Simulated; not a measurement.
# C3H9BS: a spread of methods and bases

How do the results and run time of C3H9BS respond when the settings are drawn wide?

The runs use an electronic-structure code, Gaussian basis; the settings change from run to run.

## 1. The geometry

The geometry comes from an earlier relaxation with PBE0-D4 in a triple-zeta def2 set; it is a stationary point, not always the lowest conformer.

SMILES `CC(C)BS`, 14 atoms, charge 0, spin multiplicity 1.

Atoms are counted from 1 here; the program's logs count them from 0.

Bond lengths: C1–C2 1.530 Å, C1–H6 1.094 Å, C1–H7 1.094 Å, C1–H8 1.093 Å, C2–C3 1.532 Å, C2–B4 1.567 Å, C2–H9 1.097 Å, C3–H10 1.094 Å, C3–H11 1.093 Å, C3–H12 1.094 Å, B4–S5 1.776 Å, B4–H13 1.198 Å, S5–H14 1.346 Å. Angles: C2–C1–H6 110.9°, C2–C1–H7 110.6°, C2–C1–H8 112.0°, H6–C1–H7 107.7°, H6–C1–H8 107.7°, H7–C1–H8 107.7°, C1–C2–C3 110.4°, C1–C2–B4 110.2°, C1–C2–H9 108.3°, C3–C2–B4 109.1°, C3–C2–H9 108.1°, B4–C2–H9 110.5°, C2–C3–H10 111.0°, C2–C3–H11 112.0°, C2–C3–H12 110.5°, H10–C3–H11 107.7°, H10–C3–H12 107.6°, H11–C3–H12 107.8° and more.

Geometry (Å):

```mol
C3H9BS
  3D, bonds by distance, orders not assigned

 14 13  0  0  0  0  0  0  0  0999 V2000
    0.3262    1.5014   -0.0846 C   0  0
   -0.2648    0.0906   -0.0438 C   0  0
   -0.0006   -0.6387   -1.3651 C   0  0
    0.3700   -0.7293    1.1307 B   0  0
   -0.5251   -1.5162    2.4476 S   0  0
    1.4107    1.4665   -0.2220 H   0  0
   -0.0959    2.0728   -0.9172 H   0  0
    0.1258    2.0561    0.8354 H   0  0
   -1.3506    0.1747    0.0886 H   0  0
    1.0728   -0.7491   -1.5435 H   0  0
   -0.4445   -1.6373   -1.3778 H   0  0
   -0.4201   -0.0757   -2.2046 H   0  0
    1.5563   -0.8864    1.1936 H   0  0
   -1.7730   -1.1586    2.0914 H   0  0
  1  2  8  0
  2  3  8  0
  2  4  8  0
  4  5  8  0
  1  6  8  0
  1  7  8  0
  1  8  8  0
  2  9  8  0
  3 10  8  0
  3 11  8  0
  3 12  8  0
  4 13  8  0
  5 14  8  0
M  END
```

## 2. PBEsol/aug-pcseg-2

Options: charge -1, multiplicity 2, density fitting with def2-universal-jkfit, D3(BJ) dispersion.

Contents of in.yaml:

```yaml
crystal:
  periodic: [false, false, false]
  atoms:
    - {symbol: C, position_ang: [0.326220, 1.501410, -0.084644]}
    - {symbol: C, position_ang: [-0.264770, 0.090588, -0.043802]}
    - {symbol: C, position_ang: [-0.000649, -0.638685, -1.365056]}
    - {symbol: B, position_ang: [0.369965, -0.729344, 1.130665]}
    - {symbol: S, position_ang: [-0.525096, -1.516228, 2.447593]}
    - {symbol: H, position_ang: [1.410688, 1.466547, -0.221958]}
    - {symbol: H, position_ang: [-0.095943, 2.072753, -0.917203]}
    - {symbol: H, position_ang: [0.125838, 2.056130, 0.835377]}
    - {symbol: H, position_ang: [-1.350631, 0.174730, 0.088575]}
    - {symbol: H, position_ang: [1.072773, -0.749072, -1.543499]}
    - {symbol: H, position_ang: [-0.444459, -1.637259, -1.377762]}
    - {symbol: H, position_ang: [-0.420135, -0.075667, -2.204559]}
    - {symbol: H, position_ang: [1.556264, -0.886400, 1.193643]}
    - {symbol: H, position_ang: [-1.772964, -1.158603, 2.091430]}
basis:
  gaussian: {orbitals: aug-pcseg-2, fitting: {mean_field: def2-universal-jkfit}}
total_charge: -1
magnetization: {spin_polarized: true, initial_magnetization: 1}
hamiltonian: {xc: {name: PBEsol}, dispersion: d3bj}
output: {forces: true}
```

Run with:

```sh
> dft run in.yaml --threads 4 --pin off --events-out ev --progress --plain --max-ram 10444MiB
```

Output (excerpt; [...] marks lines left out):

```text
Functional definition: PBEsol
  name "PBEsol"
  cite "Perdew et al., Phys. Rev. Lett. 100, 136406 (2008) doi:10.1103/PhysRevLett.100.136406"
  cite "Perdew, Burke & Ernzerhof, Phys. Rev. Lett. 77, 3865 (1996) doi:10.1103/PhysRevLett.77.3865"
  parent pbesol
[...]
590 factors; integrals over basis functions are off by at most 1.2e0 eV
[...]
mean field -14726.48081994 eV, -541.1881881655 hartree, gradient 8.1e-6 eV, S^2 0.750571; 10 other end points of the search recorded, 0 dependent functions left out
[...]
reference -14726.48092870 eV, -541.1881921623 hartree; 25, 24 occupied and 416, 417 virtual orbitals, 590 factors
Total energy: -14726.60491426 eV, -541.1927485476 hartree
Atom 0 at     0.326220     1.501410    -0.084644 Å, force    -0.144463    -0.190663    -0.092349 eV/Å
Atom 1 at    -0.264770     0.090588    -0.043802 Å, force     0.318807    -0.054719     0.073185 eV/Å
Atom 2 at    -0.000649    -0.638685    -1.365056 Å, force    -0.059681     0.191899     0.313102 eV/Å
Atom 3 at     0.369965    -0.729344     1.130665 Å, force     0.007009     0.147206    -0.327548 eV/Å
Atom 4 at    -0.525096    -1.516228     2.447593 Å, force     0.076333    -0.311139     0.439521 eV/Å
Atom 5 at     1.410688     1.466547    -0.221958 Å, force     0.316490    -0.031249    -0.037595 eV/Å
Atom 6 at    -0.095943     2.072753    -0.917203 Å, force    -0.096685     0.165620    -0.235373 eV/Å
Atom 7 at     0.125838     2.056130     0.835377 Å, force    -0.059799     0.138392     0.288465 eV/Å
Atom 8 at    -1.350631     0.174730     0.088575 Å, force    -0.338874     0.024228     0.042332 eV/Å
Atom 9 at     1.072773    -0.749072    -1.543499 Å, force     0.304948    -0.040818    -0.033612 eV/Å
Atom 10 at    -0.444459    -1.637259    -1.377762 Å, force    -0.111005    -0.279564    -0.012340 eV/Å
Atom 11 at    -0.420135    -0.075667    -2.204559 Å, force    -0.175313     0.157115    -0.384860 eV/Å
Atom 12 at     1.556264    -0.886400     1.193643 Å, force     0.295427    -0.017788     0.060370 eV/Å
Atom 13 at    -1.772964    -1.158603     2.091430 Å, force    -0.333192     0.101480    -0.093298 eV/Å
Dipole moment:     0.945127    -1.232834     4.576057 e Å
```

Run time: 2.1 min. Hardware: 4 threads of Arm Neoverse V1, shared host; peak memory 1.6 GiB.

Largest force 0.544 eV/Å, ⟨S²⟩ 0.751.

## 3. wPBEh/def2-TZVP

Edit in.yaml of step 2 so:

```diff
@@ -18,6 +18,4 @@
 basis:
-  gaussian: {orbitals: aug-pcseg-2, fitting: {mean_field: def2-universal-jkfit}}
-total_charge: -1
-magnetization: {spin_polarized: true, initial_magnetization: 1}
-hamiltonian: {xc: {name: PBEsol}, dispersion: d3bj}
+  gaussian: {orbitals: def2-TZVP}
+hamiltonian: {xc: {name: wPBEh}}
 output: {forces: true}
```

Same command.

Output (excerpt; [...] marks lines left out):

```text
Functional definition: wPBEh
  name "wPBEh"
  cite "Heyd, Scuseria & Ernzerhof, J. Chem. Phys. 118, 8207 (2003) doi:10.1063/1.1564060"
  cite "Krukau, Vydrov, Izmaylov & Scuseria, J. Chem. Phys. 125, 224106 (2006) doi:10.1063/1.2404663"
  cite "Heyd & Scuseria, J. Chem. Phys. 120, 7274 (2004) doi:10.1063/1.1668634"
  cite "Ernzerhof & Perdew, J. Chem. Phys. 109, 3313 (1998) doi:10.1063/1.476928"
  cite "Perdew, Burke & Ernzerhof, Phys. Rev. Lett. 77, 3865 (1996) doi:10.1103/PhysRevLett.77.3865"
  parent pbe
[...]
1376 factors; their error is unknown
107 factors; integrals over basis functions are off by at most 3.7e-7 eV
[...]
mean field -14764.15380471 eV, -542.5726448201 hartree, gradient 2.2e-5 eV, S^2 0.000000; 0 other end points of the search recorded, 0 dependent functions left out
[...]
Atom 4 at    -0.525096    -1.516228     2.447593 Å, force    -0.013459    -0.019576     0.037964 eV/Å
Atom 5 at     1.410688     1.466547    -0.221958 Å, force    -0.005444     0.003715    -0.000029 eV/Å
Atom 6 at    -0.095943     2.072753    -0.917203 Å, force     0.003507     0.001846     0.005079 eV/Å
Atom 7 at     0.125838     2.056130     0.835377 Å, force     0.002094     0.001296    -0.006953 eV/Å
Atom 8 at    -1.350631     0.174730     0.088575 Å, force     0.005133     0.001178    -0.003427 eV/Å
Atom 9 at     1.072773    -0.749072    -1.543499 Å, force    -0.005873    -0.000080    -0.002558 eV/Å
Atom 10 at    -0.444459    -1.637259    -1.377762 Å, force     0.003258     0.005355    -0.005483 eV/Å
Atom 11 at    -0.420135    -0.075667    -2.204559 Å, force     0.002386    -0.005390     0.000095 eV/Å
Atom 12 at     1.556264    -0.886400     1.193643 Å, force    -0.000504    -0.000413     0.003024 eV/Å
Atom 13 at    -1.772964    -1.158603     2.091430 Å, force     0.000163    -0.002476     0.004761 eV/Å
Dipole moment:    -0.185052     0.123144    -0.165885 e Å
```

It took 3.9 s on 4 threads of Arm Neoverse V1, shared host; peak memory 0.61 GiB.

Largest force 0.045 eV/Å, dipole 1.33 D.

## 4. SPW92/6-31G

Options: unrestricted orbitals, atoms shaken by 0.08 Å.

Contents of in.yaml:

```yaml
crystal:
  periodic: [false, false, false]
  atoms:
    - {symbol: C, position_ang: [0.309064, 1.442222, 0.097592]}
    - {symbol: C, position_ang: [-0.293183, 0.087716, -0.007925]}
    - {symbol: C, position_ang: [0.121109, -0.614139, -1.327352]}
    - {symbol: B, position_ang: [0.396125, -0.764857, 0.999951]}
    - {symbol: S, position_ang: [-0.584041, -1.519851, 2.570250]}
    - {symbol: H, position_ang: [1.432512, 1.439500, -0.264225]}
    - {symbol: H, position_ang: [-0.097165, 1.879358, -0.976748]}
    - {symbol: H, position_ang: [0.022170, 2.070365, 0.820050]}
    - {symbol: H, position_ang: [-1.306275, 0.268685, -0.006970]}
    - {symbol: H, position_ang: [1.116321, -0.802274, -1.562251]}
    - {symbol: H, position_ang: [-0.557893, -1.726773, -1.397695]}
    - {symbol: H, position_ang: [-0.382141, -0.040043, -2.266311]}
    - {symbol: H, position_ang: [1.593062, -0.959047, 1.005165]}
    - {symbol: H, position_ang: [-1.933591, -1.095497, 1.961728]}
basis:
  gaussian: {orbitals: 6-31G}
magnetization: {spin_polarized: true, initial_magnetization: 0}
hamiltonian: {xc: {name: SPW92}}
output: {forces: true}
```

The command is unchanged.

Output (excerpt; [...] marks lines left out):

```text
Functional definition: SPW92
  name "SPW92"
  cite "Dirac, Proc. Camb. Phil. Soc. 26, 376 (1930) doi:10.1017/S0305004100016108"
  cite "Slater, Phys. Rev. 81, 385 (1951) doi:10.1103/PhysRev.81.385"
  cite "Perdew & Wang, Phys. Rev. B 45, 13244 (1992) doi:10.1103/PhysRevB.45.13244"
[...]
935 factors; integrals over basis functions are off by at most 3.1e-4 eV
[...]
mean field -14689.23318131 eV, -539.8193626932 hartree, gradient 1.6e-5 eV, S^2 0.000000; 0 other end points of the search recorded, 0 dependent functions left out
[...]
reference -14689.23320990 eV, -539.8193637441 hartree; 24, 24 occupied and 43, 43 virtual orbitals, 935 factors
Total energy: -14689.23320990 eV, -539.8193637441 hartree
Atom 0 at     0.309064     1.442222     0.097592 Å, force     2.657665    -0.721149    -8.240631 eV/Å
[...]
Atom 4 at    -0.584041    -1.519851     2.570250 Å, force    -0.763198     1.288801    -2.675656 eV/Å
Atom 5 at     1.432512     1.439500    -0.264225 Å, force    -1.427316     0.086558     1.582802 eV/Å
Atom 6 at    -0.097165     1.879358    -0.976748 Å, force     0.521375     0.010935     2.140846 eV/Å
Atom 7 at     0.022170     2.070365     0.820050 Å, force    -0.875477     2.581282     3.491206 eV/Å
Atom 8 at    -1.306275     0.268685    -0.006970 Å, force    -3.157712    -0.338622     0.290797 eV/Å
Atom 9 at     1.116321    -0.802274    -1.562251 Å, force     2.455375    -0.342659    -0.067906 eV/Å
Atom 10 at    -0.557893    -1.726773    -1.397695 Å, force     2.128277     2.779741     0.233990 eV/Å
Atom 11 at    -0.382141    -0.040043    -2.266311 Å, force     1.094111    -0.771399     1.700658 eV/Å
Atom 12 at     1.593062    -0.959047     1.005165 Å, force    -0.207742    -0.043310     0.031535 eV/Å
Atom 13 at    -1.933591    -1.095497     1.961728 Å, force     1.787308    -0.591199     1.012539 eV/Å
Dipole moment:    -0.117814     0.290389    -0.473472 e Å
```

Run time: 0.95 s. Hardware: 4 threads of Arm Neoverse V1, shared host.

Largest force 8.689 eV/Å, dipole 2.73 D, ⟨S²⟩ 0.000.

## 5. SPW92/6-31G

Options: charge +1, multiplicity 2, a grid of angular degree 47.

Contents of in.yaml:

```yaml
crystal:
  periodic: [false, false, false]
  atoms:
    - {symbol: C, position_ang: [0.326220, 1.501410, -0.084644]}
    - {symbol: C, position_ang: [-0.264770, 0.090588, -0.043802]}
    - {symbol: C, position_ang: [-0.000649, -0.638685, -1.365056]}
    - {symbol: B, position_ang: [0.369965, -0.729344, 1.130665]}
    - {symbol: S, position_ang: [-0.525096, -1.516228, 2.447593]}
    - {symbol: H, position_ang: [1.410688, 1.466547, -0.221958]}
    - {symbol: H, position_ang: [-0.095943, 2.072753, -0.917203]}
    - {symbol: H, position_ang: [0.125838, 2.056130, 0.835377]}
    - {symbol: H, position_ang: [-1.350631, 0.174730, 0.088575]}
    - {symbol: H, position_ang: [1.072773, -0.749072, -1.543499]}
    - {symbol: H, position_ang: [-0.444459, -1.637259, -1.377762]}
    - {symbol: H, position_ang: [-0.420135, -0.075667, -2.204559]}
    - {symbol: H, position_ang: [1.556264, -0.886400, 1.193643]}
    - {symbol: H, position_ang: [-1.772964, -1.158603, 2.091430]}
basis:
  gaussian: {orbitals: 6-31G, final_grid: {core_spheres: 20, valence_spheres: 16, degree: 47}}
total_charge: 1
magnetization: {spin_polarized: true, initial_magnetization: 1}
hamiltonian: {xc: {name: SPW92}}
```

Same command.

Output:

```text
Functional definition: SPW92
  name "SPW92"
  cite "Dirac, Proc. Camb. Phil. Soc. 26, 376 (1930) doi:10.1017/S0305004100016108"
  cite "Slater, Phys. Rev. 81, 385 (1951) doi:10.1103/PhysRev.81.385"
  cite "Perdew & Wang, Phys. Rev. B 45, 13244 (1992) doi:10.1103/PhysRevB.45.13244"
  exchange = slater_x
  correlation = pw_c
935 factors; integrals over basis functions are off by at most 2.7e-4 eV
mean field evaluation 1: about -14660.0498 eV, gradient 6.2e1 eV
mean field evaluation 2: about -14496.1531 eV, gradient 1.4e2 eV
mean field evaluation 4: about -14677.4178 eV, gradient 2.4e1 eV
mean field evaluation 8: about -14681.4763 eV, gradient 3.8e0 eV
mean field evaluation 16: about -14681.4742 eV, gradient 3.3e0 eV
mean field evaluation 32: about -14680.2111 eV, gradient 1.1e1 eV
mean field evaluation 64: about -14681.0456 eV, gradient 2.2e0 eV
mean field -14681.58702178 eV, -539.5383715133 hartree, gradient 4.6e-6 eV, S^2 0.750594; 8 other end points of the search recorded, 0 dependent functions left out
reference -14681.58705131 eV, -539.5383725986 hartree; 24, 23 occupied and 43, 44 virtual orbitals, 935 factors
Total energy: -14681.58705131 eV, -539.5383725986 hartree
```

Run time: 3.3 s. Hardware: 4 threads of Arm Neoverse V1, shared host.

⟨S²⟩ 0.751.

## 6. RPBE/ANO-RCC-VTZP

Set apart from the defaults: D3(BJ) with three-body dispersion, relativity set to scalar, high accuracy, the search for lower states set to light.

Edit in.yaml of step 5 so:

```diff
@@ -18,5 +18,6 @@
 basis:
-  gaussian: {orbitals: 6-31G, final_grid: {core_spheres: 20, valence_spheres: 16, degree: 47}}
-total_charge: 1
-magnetization: {spin_polarized: true, initial_magnetization: 1}
-hamiltonian: {xc: {name: SPW92}}
+  gaussian: {orbitals: ANO-RCC-VTZP}
+hamiltonian: {xc: {name: RPBE}, dispersion: d3bjatm, pseudopotentials: {relativity: scalar}}
+accuracy: high
+scf: {lower_state_search: light}
+output: {forces: true}
```

Same command.

Output (excerpt; [...] marks lines left out):

```text
Functional definition: RPBE
  name "RPBE"
  cite "Hammer, Hansen & Nørskov, Phys. Rev. B 59, 7413 (1999) doi:10.1103/PhysRevB.59.7413"
  cite "Perdew, Burke & Ernzerhof, Phys. Rev. Lett. 77, 3865 (1996) doi:10.1103/PhysRevLett.77.3865"
[...]
5392 factors; integrals over basis functions are off by at most 3.7e-9 eV
[...]
mean field -14803.11053568 eV, -544.0042782776 hartree, gradient 4.6e-8 eV, S^2 0.000000; 0 other end points of the search recorded, 0 dependent functions left out
[...]
reference -14803.11054261 eV, -544.0042785322 hartree; 24, 24 occupied and 256, 256 virtual orbitals, 5392 factors
Total energy: -14804.57987715 eV, -544.0582755806 hartree
Relativity: scalar
Atom 0 at     0.326220     1.501410    -0.084644 Å, force     0.066027     0.113273     0.005231 eV/Å
Atom 1 at    -0.264770     0.090588    -0.043802 Å, force    -0.092560    -0.097013     0.191549 eV/Å
[...]
Atom 4 at    -0.525096    -1.516228     2.447593 Å, force     0.136540    -0.191091     0.272840 eV/Å
Atom 5 at     1.410688     1.466547    -0.221958 Å, force     0.195343    -0.026476    -0.024552 eV/Å
Atom 6 at    -0.095943     2.072753    -0.917203 Å, force    -0.087521     0.099413    -0.170491 eV/Å
Atom 7 at     0.125838     2.056130     0.835377 Å, force    -0.042066     0.089850     0.182333 eV/Å
Atom 8 at    -1.350631     0.174730     0.088575 Å, force    -0.171824     0.001822     0.035728 eV/Å
Atom 9 at     1.072773    -0.749072    -1.543499 Å, force     0.197806    -0.010539    -0.014117 eV/Å
Atom 10 at    -0.444459    -1.637259    -1.377762 Å, force    -0.084549    -0.186446     0.015236 eV/Å
Atom 11 at    -0.420135    -0.075667    -2.204559 Å, force    -0.082842     0.124662    -0.155887 eV/Å
Atom 12 at     1.556264    -0.886400     1.193643 Å, force     0.096334    -0.019212     0.015347 eV/Å
Atom 13 at    -1.772964    -1.158603     2.091430 Å, force    -0.254572     0.087626    -0.094070 eV/Å
Dipole moment:    -0.175277     0.114869    -0.155257 e Å
```

Wall time 3.5 min (4 threads of Arm Neoverse V1, shared host); peak memory 3 GiB.

Largest force 0.360 eV/Å, dipole 1.25 D.

## 7. CAM-B3LYP/def2-TZVPP

Options: coordinates scaled by 1.12, a point charge of 2.00 e beside it, the search for lower states set to off.

Contents of in.yaml:

```yaml
crystal:
  periodic: [false, false, false]
  atoms:
    - {symbol: C, position_ang: [0.365366, 1.681579, -0.094802]}
    - {symbol: C, position_ang: [-0.296542, 0.101459, -0.049059]}
    - {symbol: C, position_ang: [-0.000727, -0.715328, -1.528863]}
    - {symbol: B, position_ang: [0.414360, -0.816865, 1.266345]}
    - {symbol: S, position_ang: [-0.588107, -1.698176, 2.741304]}
    - {symbol: H, position_ang: [1.579971, 1.642533, -0.248593]}
    - {symbol: H, position_ang: [-0.107456, 2.321483, -1.027268]}
    - {symbol: H, position_ang: [0.140939, 2.302865, 0.935623]}
    - {symbol: H, position_ang: [-1.512707, 0.195697, 0.099204]}
    - {symbol: H, position_ang: [1.201505, -0.838960, -1.728719]}
    - {symbol: H, position_ang: [-0.497794, -1.833731, -1.543093]}
    - {symbol: H, position_ang: [-0.470551, -0.084748, -2.469106]}
    - {symbol: H, position_ang: [1.743016, -0.992768, 1.336881]}
    - {symbol: H, position_ang: [-1.985719, -1.297635, 2.342401]}
basis:
  gaussian: {orbitals: def2-TZVPP, point_charges: [{charge: 2.00, position_ang: [4.977, -0.301, -0.776]}]}
hamiltonian: {xc: {name: CAM-B3LYP}}
scf: {lower_state_search: off}
output: {forces: true}
```

Same command.

Output (excerpt; [...] marks lines left out):

```text
Functional definition: CAM-B3LYP
  name "CAM-B3LYP"
  cite "Yanai, Tew & Handy, Chem. Phys. Lett. 393, 51 (2004) doi:10.1016/j.cplett.2004.06.011"
  cite "Iikura, Tsuneda, Yanai & Hirao, J. Chem. Phys. 115, 3540 (2001) doi:10.1063/1.1383587"
  cite "Becke, Phys. Rev. A 38, 3098 (1988) doi:10.1103/PhysRevA.38.3098"
  cite "Lee, Yang & Parr, Phys. Rev. B 37, 785 (1988) doi:10.1103/PhysRevB.37.785"
  cite "Vosko, Wilk & Nusair, Can. J. Phys. 58, 1200 (1980) doi:10.1139/p80-159"
[...]
  # Exact exchange under (alpha + beta erf(omega r))/r, Becke's under what is left of 1/r.
[...]
1536 factors; their error is unknown
402 factors; integrals over basis functions are off by at most 1.6e-5 eV
[...]
mean field -14766.86110071 eV, -542.6721361132 hartree, gradient 4.2e-6 eV, S^2 0.000000; 0 other end points of the search recorded, 0 dependent functions left out
[...]
Atom 6 at    -0.107456     2.321483    -1.027268 Å, force     1.288003    -1.759957     2.460653 eV/Å
Atom 7 at     0.140939     2.302865     0.935623 Å, force     0.614622    -1.742077    -2.720243 eV/Å
Atom 8 at    -1.512707     0.195697     0.099204 Å, force     3.302083    -0.220318    -0.459220 eV/Å
Atom 9 at     1.201505    -0.838960    -1.728719 Å, force    -2.767129     0.320266     0.528912 eV/Å
Atom 10 at    -0.497794    -1.833731    -1.543093 Å, force     1.359425     2.992776     0.122724 eV/Å
Atom 11 at    -0.470551    -0.084748    -2.469106 Å, force     1.296720    -1.643273     2.533084 eV/Å
Atom 12 at     1.743016    -0.992768     1.336881 Å, force    -2.064358     0.296439    -0.174377 eV/Å
Atom 13 at    -1.985719    -1.297635     2.342401 Å, force     2.792204    -0.704766     0.655855 eV/Å
Dipole moment:    -1.026388     0.113849     0.051814 e Å
Checks for a lower state left out: stability, starts, cluster_reference, orbital_swaps, neighbouring_geometries, increment
```

It took 5.5 s on 4 threads of Arm Neoverse V1, shared host; peak memory 1 GiB.

Largest force 4.040 eV/Å, dipole 4.97 D.

[end of part 1 of 2]
